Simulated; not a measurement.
# HfVF6: densities and their differences, part 3 of 4

Aim: see in HfVF6 how the density differs from that of free atoms, which states sit where, where a hole goes, how the functional moves the density and how compression changes the bonding charge. The geometry is as listed and is not relaxed.

DFT r2SCAN, scalar-relativistic, plane waves, PAW.

## (6) The same cell with LDA

Contents of input.yaml:

```yaml
crystal:
  lattice:
    - [0.0, 4.021, 4.021]
    - [4.021, 0.0, 4.021]
    - [4.021, 4.021, 0.0]
  atoms:
    - { symbol: Hf, position: [0.0, 0.0, 0.0], spin: 0.02 }
    - { symbol: V, position: [0.5, 0.5, 0.5], spin: 2.24 }
    - { symbol: F, position: [0.24491, 0.24491, 0.75509], spin: 0.01 }
    - { symbol: F, position: [0.75509, 0.75509, 0.24491], spin: 0.01 }
    - { symbol: F, position: [0.75509, 0.24491, 0.24491], spin: 0.01 }
    - { symbol: F, position: [0.24491, 0.75509, 0.75509], spin: 0.01 }
    - { symbol: F, position: [0.24491, 0.75509, 0.24491], spin: 0.01 }
    - { symbol: F, position: [0.75509, 0.24491, 0.75509], spin: 0.01 }
magnetization:
  spin_polarized: true
basis:
  ecutwfc: 420
  fft_grid_basis: typed
kpoints:
  mp_grid: { grid: [6, 6, 6] }
hamiltonian:
  xc: lda
  pseudopotentials: { kind: paw }
scf:
  occupations: { method: gaussian, width: 0.05 }
output:
  forces: true
  stress: true
  eigenvalues: true
  bader: true
  write_density: true
  volumetric_format: npy
  populations: true
```

Command:

```
dft run input.yaml --threads 2 --pin off --max-ram 4096MiB --backend cpu --events-out ev --progress --plain --runs-dir out
```

The program printed:

```text
Warning: RAYON_NUM_THREADS=2 ignored (pool sized by the plan → 2); use --threads N
Engine: dft, aarch64-unknown-linux-gnu
Pseudopotentials: kind: paw
Pseudopotential: Hf, paw, valence charge 26, recommended cutoff 420 eV (normal), Hf.paw
Pseudopotential: V, paw, valence charge 13, recommended cutoff 420 eV (normal), V.paw
Pseudopotential: F, paw, valence charge 7, recommended cutoff 420 eV (normal), F.paw
Functional definition: SPW92
  exchange = slater_x
  correlation = pw_c
Crystal: 8 atoms, lattice volume = 130.027 Å³
Basis set: ecut = 420 eV, 2637 PW (Γ)
Bands: 50, of which v1, the nominal top of the filled ones, is band 41 counted from 1 (40 counted from 0)
Symmetry: 48 space group operations
Space group: Fm-3m (ITA 225), of the structure as read, at distance tolerance 5.1e-5 Å
Magnetic group: BNS 225.116 (UNI 1618), of the structure as read, at distance tolerance 5.1e-5 Å
k-points: 16 of 216
Non-local potential: Hf, projectors of the file, l = 0: 3, l = 1: 2, l = 2: 2, l = 3: 3
Non-local potential: V, projectors of the file, l = 0: 3, l = 1: 2, l = 2: 3, l = 3: 1
Non-local potential: F, projectors of the file, l = 0: 2, l = 1: 2, l = 2: 1
PAW form: soft (Blöchl's): semilocal exchange-correlation on the pseudo side does not see the compensation charge
PAW frozen core: Hf, regenerated for the run's functional, and the local potential with it (the file was generated under x = pbe(κ = 0.804, μ = 0.2195149727645171), c = pbe(β = 0.06672455060314922))
PAW frozen core: V, regenerated for the run's functional, and the local potential with it (the file was generated under x = pbe(κ = 0.804, μ = 0.2195149727645171), c = pbe(β = 0.06672455060314922))
PAW frozen core: F, regenerated for the run's functional, and the local potential with it (the file was generated under x = pbe(κ = 0.804, μ = 0.2195149727645171), c = pbe(β = 0.06672455060314922))
PAW one-centre angular grid: Hf, 590 points (default); XC on 64 Gauss nodes
PAW one-centre angular grid: V, 590 points (default); XC on 64 Gauss nodes
PAW one-centre angular grid: F, 110 points (default); XC on 64 Gauss nodes
Initial density: superposition of atomic densities (chi_scale 0.1, normalization cell, long waves kept (reshape's long-wave potential 0.05 eV rms))
Starting moments: Σ|m| = 2.32 μB on 8 of 8 sites
Initial wavefunctions: pseudopotential atomic-orbital guess
Functional: x = slater, c = lda
SCF iter   1: F=—  HF=-23123.331478 eV  |F-HF|=—  |Δ(HF+E_count)|=         —  Δρ=1.15e-1 (↑1.15e-1 ↓9.29e-2)  dr2=6.07e1  dr2_m=9.72e-1  M=3.000 μB ∫|m|=3.091 μB  β_m=0.30  ethr=3.10e-3  ⟨swp⟩=6.5  Hψ=6395  notcnv=0
Mixer restart at iter 1: flushing history
preconditioner: auto → Resta (q_TF=auto, 2.521 Å⁻¹)  ε∞=4.1  [insulator: Δε(μ)=0.623 eV  Ē_g=15.015 eV  σ=0.050 eV  W_gap=1.00  n_scr=26 (ndim 8)  ℏωp=26.3 eV  f_vac=0.253  D(μ)=0.00/eV (n_scr^D=0)  ε∞_Penn≈4.1]
spin=Collinear: Resta preconditioning applied to the charge; magnetization (m = ρ↑ − ρ↓) channel mixes plain (no charge-response kernel on spin).
SCF iter   2: F=—  HF=-23108.906859 eV  |F-HF|=—  |Δ(HF+E_count)|=    1.44e1  Δρ=5.21e-2 (↑5.21e-2 ↓3.61e-2)  dr2=1.41e1  dr2_m=3.51e-1  M=3.000 μB ∫|m|=3.076 μB  β_m=0.41  ethr=3.10e-3  ⟨swp⟩=3.1  Hψ=3585  notcnv=0  defer=89
SCF iter   3: F=—  HF=-23106.682258 eV  |F-HF|=—  |Δ(HF+E_count)|=    2.22e0  Δρ=1.76e-2 (↑1.76e-2 ↓1.39e-2)  dr2=1.46e0  dr2_m=3.88e-2  M=3.000 μB ∫|m|=3.071 μB  β_m=0.54  ethr=3.10e-3  ⟨swp⟩=3.0  Hψ=3612  notcnv=0  defer=74
SCF iter   4: F=—  HF=-23108.450640 eV  |F-HF|=—  |Δ(HF+E_count)|=    1.77e0  Δρ=5.72e-3 (↑5.72e-3 ↓4.81e-3)  dr2=2.14e-1  dr2_m=3.01e-3  M=3.000 μB ∫|m|=3.073 μB  β_m=0.64  ethr=1.80e-3  ⟨swp⟩=3.0  Hψ=3359  notcnv=0  defer=71
SCF iter   5: F=—  HF=-23108.747291 eV  |F-HF|=—  |Δ(HF+E_count)|=   2.97e-1  Δρ=3.11e-3 (↑3.11e-3 ↓2.48e-3)  dr2=5.36e-2  dr2_m=6.07e-4  M=3.000 μB ∫|m|=3.072 μB  β_m=0.72  ethr=2.64e-4  ⟨swp⟩=2.7  Hψ=3272  notcnv=0  defer=70
SCF iter   6: F=—  HF=-23108.762394 eV  |F-HF|=—  |Δ(HF+E_count)|=   1.51e-2  Δρ=7.70e-4 (↑7.70e-4 ↓6.64e-4)  dr2=3.69e-3  dr2_m=3.73e-5  M=3.000 μB ∫|m|=3.072 μB  β_m=0.86  ethr=6.62e-5  ⟨swp⟩=2.1  Hψ=3275  notcnv=0  defer=67
SCF iter   7: F=—  HF=-23108.767731 eV  |F-HF|=—  |Δ(HF+E_count)|=   5.34e-3  Δρ=4.23e-4 (↑4.23e-4 ↓3.57e-4)  dr2=1.01e-3  dr2_m=1.49e-5  M=3.000 μB ∫|m|=3.072 μB  β_m=0.88  ethr=4.56e-6  ⟨swp⟩=2.0  Hψ=2970  notcnv=0  defer=67
SCF iter   8: F=—  HF=-23108.768628 eV  |F-HF|=—  |Δ(HF+E_count)|=   8.97e-4  Δρ=1.86e-4 (↑1.75e-4 ↓1.86e-4)  dr2=1.61e-4  dr2_m=1.40e-6  M=3.000 μB ∫|m|=3.072 μB  β_m=0.88  ethr=1.24e-6  ⟨swp⟩=2.1  Hψ=2501  notcnv=0  defer=67
SCF iter   9: F=—  HF=-23108.768800 eV  |F-HF|=—  |Δ(HF+E_count)|=   1.73e-4  Δρ=8.02e-5 (↑8.02e-5 ↓4.81e-5)  dr2=2.05e-5  dr2_m=6.84e-7  M=3.000 μB ∫|m|=3.072 μB  β_m=0.88  ethr=1.99e-7  ⟨swp⟩=2.1  Hψ=2641  notcnv=0  defer=67
SCF iter  10: F=—  HF=-23108.768819 eV  |F-HF|=—  |Δ(HF+E_count)|=   1.84e-5  Δρ=2.27e-5 (↑2.27e-5 ↓1.49e-5)  dr2=1.21e-6  dr2_m=1.33e-7  M=3.000 μB ∫|m|=3.072 μB  β_m=0.94  ethr=2.53e-8  ⟨swp⟩=2.0  Hψ=2798  notcnv=0  defer=67
SCF iter  11: F=—  HF=-23108.768821 eV  |F-HF|=—  |Δ(HF+E_count)|=   2.26e-6  Δρ=3.59e-6 (↑3.30e-6 ↓3.59e-6)  dr2=5.18e-8  dr2_m=3.62e-10  M=3.000 μB ∫|m|=3.072 μB  β_m=0.95  ethr=1.50e-9  ⟨swp⟩=2.0  Hψ=2776  notcnv=0  defer=67
SCF iter  12: F=-23108.768821 eV  HF=-23108.768821 eV  |F-HF|=8.97e-9  |Δ(HF+E_count)|=   1.47e-7  Δρ=2.07e-6 (↑1.97e-6 ↓2.07e-6)  dr2=1.73e-8  dr2_m=2.68e-11  M=3.000 μB ∫|m|=3.072 μB  ethr=6.40e-11  ⟨swp⟩=9.8  Hψ=6962  notcnv=0
SCF 1 converged in 12 iterations: F = -23108.768821 eV  dr2 = 1.73e-8
SCF converged after 12 iterations
Magnetization: 3.0000 μB (42.0000 up, 39.0000 down)
Absolute magnetization: 3.0763 μB (∫|ρ↑−ρ↓|, with the PAW one-centre terms)
Spin contamination: 0.0043 ħ² per cell (⟨S²⟩ above its minimum at these occupations)
Per-site moments (μB) at R_I (Å): [(0.02954798389107298, 0.81244606575), (2.16308967023072, 0.84621643425), (0.007937975962361576, 0.81244606575), (0.007937975962361588, 0.81244606575), (0.007937975962361657, 0.81244606575), (0.007937975962361645, 0.81244606575), (0.007937975962361614, 0.81244606575), (0.007937975962361593, 0.81244606575)]
Free energy (F): -23108.768821 eV
Harris-Foulkes:  -23108.768821 eV  (|F-HF|=8.97e-9)
Internal energy: -23108.768821 eV  (E = F + TS)
E sigma→0 (E₀):  -23108.768821 eV
Fermi energy:    7.310842 eV
--- Per-component energies (eV) ---
  E_band       = -912.500343
  E_kinetic    = 1982.800073
  E_local      = -14281.212911  (includes V_loc(G=0)·N_el)
  E_nonlocal   = -808.942307
  E_hartree    = 6207.279650
  E_xc         = -888.012159
  E_vxc        = -1028.423440  (∫ρ·V_xc dr)
  E_paw        = -8877.560765  (= ΣΔE_a)
  E_vpaw       = 808.706040  (= ΣTr[D̂ρ^β])
  E_aug_tail   = 0.012311  (compensation charges beyond the density's cutoff)
  E_ewald      = -6446.615616
  E_core_change = 3.482903  (= ΣΔE_core)
  E_smearing   = -0.000000  (= −TS)
  E_closure    = -0.000000  (closes the sum)
  Σ components = -23108.768821   (vs F -23108.768821, Δ=0.00e0)
--- Forces (eV/Å), atoms counted from 1 ---
  atom   1  Hf    -0.00000000     0.00000000    -0.00000000
  atom   2  V      0.00000000    -0.00000000     0.00000000
  atom   3  F     -0.00000000     0.00000000     0.76720526
  atom   4  F      0.00000000    -0.00000000    -0.76720526
  atom   5  F      0.76720526    -0.00000000    -0.00000000
  atom   6  F     -0.76720526     0.00000000    -0.00000000
  atom   7  F      0.00000000     0.76720526    -0.00000000
  atom   8  F     -0.00000000    -0.76720526    -0.00000000
  max |Σ_I F_I| component: 4.40e-16 eV/Å
--- Stress (GPa, compression-positive) ---
       -0.901981       0.000000      -0.000000
       -0.000000      -0.901981      -0.000000
       -0.000000       0.000000      -0.901981
  P = ⅓ Tr σ = -0.9020 GPa (-9.020 kbar)
--- Band table (eV; the first three rows and the last of 32) ---
  k-point 0 ↑: bands = ["-57.8993", "-57.5348", "-32.1495", "-32.1495", "-32.1495", "-26.7049", "-26.7049", "-26.7049", "-19.2599", "-18.9336", "-18.9336", "-18.1796", "-18.1796", "-18.1796", "-7.3608", "-7.3608", "-7.3608", "-7.3405", "-7.3405", "-7.3405", "-7.3279", "-3.1076", "-2.7596", "-2.7596", "-1.8712", "-1.8712", "-1.8712", "-1.1597", "-1.1597", "-1.1597", "0.0138", "0.0138", "0.0138", "0.0676", "0.0676", "0.0676", "0.5815", "0.5815", "0.5815", "6.2129", "6.2129", "6.2129", "7.9863", "7.9863", "8.0559", "9.1404", "9.1404", "9.1404", "12.3156", "14.0367"]
  k-point 1 ↑: bands = ["-57.8993", "-57.5348", "-32.1495", "-32.1495", "-32.1495", "-26.7062", "-26.7053", "-26.7053", "-19.2137", "-18.9232", "-18.9232", "-18.2310", "-18.1906", "-18.1906", "-7.3649", "-7.3621", "-7.3621", "-7.3408", "-7.3408", "-7.3405", "-7.3279", "-2.9723", "-2.6953", "-2.6953", "-1.8147", "-1.7828", "-1.7828", "-1.2426", "-1.1680", "-1.1680", "-0.1361", "-0.1204", "-0.1204", "0.0261", "0.0261", "0.0490", "0.5211", "0.5211", "0.5434", "6.2949", "6.3028", "6.3028", "8.1100", "8.1100", "8.3572", "9.0592", "9.0851", "9.0851", "12.3282", "13.7623"]
  k-point 2 ↑: bands = ["-57.8993", "-57.5348", "-32.1495", "-32.1494", "-32.1494", "-26.7090", "-26.7063", "-26.7063", "-19.1032", "-18.9016", "-18.9016", "-18.3520", "-18.2136", "-18.2136", "-7.3728", "-7.3647", "-7.3647", "-7.3412", "-7.3412", "-7.3403", "-7.3279", "-2.6300", "-2.5522", "-2.5522", "-1.6716", "-1.5405", "-1.5405", "-1.4383", "-1.2127", "-1.2127", "-0.6069", "-0.4871", "-0.4871", "0.0290", "0.0290", "0.1438", "0.3623", "0.3623", "0.4403", "6.4650", "6.4881", "6.4881", "8.3684", "8.3684", "8.8618", "8.9642", "8.9642", "9.1974", "11.5763", "13.3097"]
  k-point 15 ↓: bands = ["-57.5045", "-55.3761", "-29.7053", "-29.7052", "-29.7043", "-26.6663", "-26.6635", "-26.6633", "-19.0600", "-19.0107", "-18.8776", "-18.2239", "-18.1483", "-18.1457", "-7.3605", "-7.3587", "-7.3572", "-7.3318", "-7.3317", "-7.3317", "-7.3153", "-3.0173", "-2.6037", "-2.4277", "-1.6851", "-1.3024", "-1.1112", "-0.9749", "-0.8297", "-0.7064", "-0.4577", "-0.3331", "-0.2565", "-0.2157", "-0.2085", "-0.0740", "-0.0261", "0.2131", "0.5056", "8.3154", "8.8214", "9.0310", "9.0641", "9.1952", "9.5544", "9.5571", "9.7439", "11.1100", "11.3185", "11.8463"]
--- Löwdin populations: 8 sites ---
  site symbol       q [e]    m [muB]
     0     Hf     24.3557     0.0877
     1      V     11.8385     2.8642
     2      F      7.4343     0.0052
     3      F      7.4343     0.0052
     4      F      7.4343     0.0052
     5      F      7.4343     0.0052
     6      F      7.4343     0.0052
     7      F      7.4343     0.0052
  spilling = 0.002468 (of n_electrons = 81.000000)
--- Bader charges: 8 sites ---
  site symbol  charge [e]  shift [e]    m [muB]
     0     Hf      2.7658     0.0096     0.0688
     1      V      1.6263     0.0018     2.6522
     2      F     -0.7320     0.0013     0.0465
     3      F     -0.7320     0.0013     0.0465
     4      F     -0.7320     0.0013     0.0465
     5      F     -0.7320     0.0013     0.0465
     6      F     -0.7320     0.0013     0.0465
     7      F     -0.7320     0.0013     0.0465
  estimated error of the sums over rays = 1.1e-4 e
```

Wall time 63 s (2 threads of Arm Neoverse N1, shared host); peak memory 0.53 GiB.

Density with LDA less that of the base run, valid outside the PAW spheres.

The difference in a lattice plane of the grid's cell (edges 5.69 and 5.69 Å, at 0.245 of the third edge), which holds F.

Ten even steps from '0' (-58.29 × 10⁻³ e/Å³) to '9' (17.75 × 10⁻³ e/Å³):
```
988777777777777778899999
997655677888877655689999
986312357888887422247999
986214424788887414413789
887414511588888610441478
888742200478888851022368
888875322578988986322467
788777766788988898866677
777777777888888888888777
777777777888889998888877
777777777788888888888877
777777777778888767788877
777777777777877522357777
777777777777777410014777
777777777777777523542577
777777777777777742332367
777777777777777775211367
887777777777777888755678
888777777777777888888888
988877777777777888899999
```
Columns run along the first of these edges and rows up along the second, over one cell in 24 and 20 even steps from the bottom left corner. Atoms in the plane (fractional): F at (0.24, 0.76), F at (0.76, 0.24), F at (0.76, 0.76).

**What differs between the two levels of theory?**

Bader charges are Hf +2.92, V +1.67 and F −0.77 e with r2SCAN and Hf +2.77, V +1.63 and F −0.73 e with LDA.
The gap on the mesh is 2.39 eV with r2SCAN and 1.35 eV with LDA.
The integrated |spin density| goes from 3.1 to 3.1 μB a cell.

(Continued in part 4 of 4.)
